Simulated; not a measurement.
Program: an electronic-structure code.

input.yaml

```yaml
crystal:
  lattice:
    - [5.7904, 0.0, 0.0]
    - [-2.8952, 5.014633, 0.0]
    - [0.0, 0.0, 17.2441]
  atoms:
    - { symbol: W, position: [0.0, 0.0, 0.0579908] }
    - { symbol: C, position: [0.33049556, 0.16539109, 0.13414885] }
    - { symbol: W, position: [0.00636209, 0.01273023, 0.22473617] }
    - { symbol: C, position: [0.37776023, 0.18139211, 0.29339158] }
    - { symbol: W, position: [0.0, 0.5, 0.0579908] }
    - { symbol: C, position: [0.33070683, 0.66141877, 0.1303485] }
    - { symbol: W, position: [-0.00251536, 0.50183024, 0.22154418] }
    - { symbol: C, position: [0.33513064, 0.67026949, 0.28130756] }
    - { symbol: W, position: [0.5, 0.0, 0.0579908] }
    - { symbol: C, position: [0.83489989, 0.16539277, 0.13414896] }
    - { symbol: W, position: [0.49702482, -0.00596154, 0.21490241] }
    - { symbol: C, position: [0.803618, 0.1813858, 0.29339622] }
    - { symbol: W, position: [0.5, 0.5, 0.0579908] }
    - { symbol: C, position: [0.83537011, 0.67074042, 0.13433901] }
    - { symbol: W, position: [0.50434611, 0.50183853, 0.22154289] }
    - { symbol: C, position: [0.84172269, 0.68344276, 0.28552783] }
    - { symbol: C, position: [0.5754847, 0.15099795, 0.34646721] }
    - { symbol: O, position: [0.54193435, 0.08391688, 0.4131969] }
basis:
  ecutwfc: 420.0
kpoints:
  mp_grid: { grid: [3, 3, 1] }
hamiltonian:
  xc: lda
  pseudopotentials: { kind: paw, paw: { folder: soft_1 } }
scf:
  occupations: { method: fermi_dirac, width: 0.15 }
  lower_state_search: "off"
  max_iter: 2
neb:
  images: 4
  f_tol: 0.05
  max_iterations: 8
  order_check: false
  climbing: false
  constraints: [{ sites: [0, 4, 8, 12] }]
  final_atoms:
    - { symbol: W, position: [-2.0e-08, -1.0e-08, 0.05799085] }
    - { symbol: C, position: [0.32891915, 0.17108084, 0.13382125] }
    - { symbol: W, position: [0.00454556, 0.00210428, 0.22427197] }
    - { symbol: C, position: [0.36155673, 0.13844326, 0.29539411] }
    - { symbol: W, position: [0.0, 0.50000004, 0.05799085] }
    - { symbol: C, position: [0.32664608, 0.65710014, 0.13343247] }
    - { symbol: W, position: [0.00172265, 0.49827739, 0.22599924] }
    - { symbol: C, position: [0.37082434, 0.71285744, 0.2941886] }
    - { symbol: W, position: [0.49999998, -1.0e-08, 0.05799085] }
    - { symbol: C, position: [0.84289984, 0.17335391, 0.13343247] }
    - { symbol: W, position: [0.50237234, -0.00237237, 0.20699834] }
    - { symbol: C, position: [0.78714255, 0.12917564, 0.2941886] }
    - { symbol: W, position: [0.5, 0.50000004, 0.05799085] }
    - { symbol: C, position: [0.83324422, 0.66675577, 0.13927749] }
    - { symbol: W, position: [0.49789571, 0.49545445, 0.22427197] }
    - { symbol: C, position: [0.8274103, 0.67258969, 0.30152228] }
    - { symbol: C, position: [0.50392529, -0.00392532, 0.32399533] }
    - { symbol: O, position: [0.91327326, 0.58672672, 0.35154618] }
```

Run as:

```bash
$ dft run input.yaml --threads 4 --pin off --max-ram 10240MiB --backend cpu --events-out ev --progress --plain --runs-dir out
```

Problem. What does the program answer?

Solution. The calculation stopped without meeting its thresholds.

```
[...]
Error: did not converge after 2 iterations: dr2 = 1.13e2 (threshold 1.00e-7), under the density mixer `msr1`, which `scf.mixing.algorithm: auto` chose by the deck's other keys (type `scf.mixing.algorithm: msr1` to keep it); raise `scf.max_iter`, which need not help a stalled SCF, or adjust the mixing (`scf.mixing`) or, under a smearing, its width (`scf.occupations.width`, in either direction: another width is another result) — the other mixer that `auto` picks from is left to try …
```

Time and hardware: the run behind this (18 atoms in its input, 2 SCF iterations) lasted 4.8 s of wall time on 4 threads of Arm Neoverse V1, with a peak memory of 1.1 GiB. The host was shared, and the program was a development build.
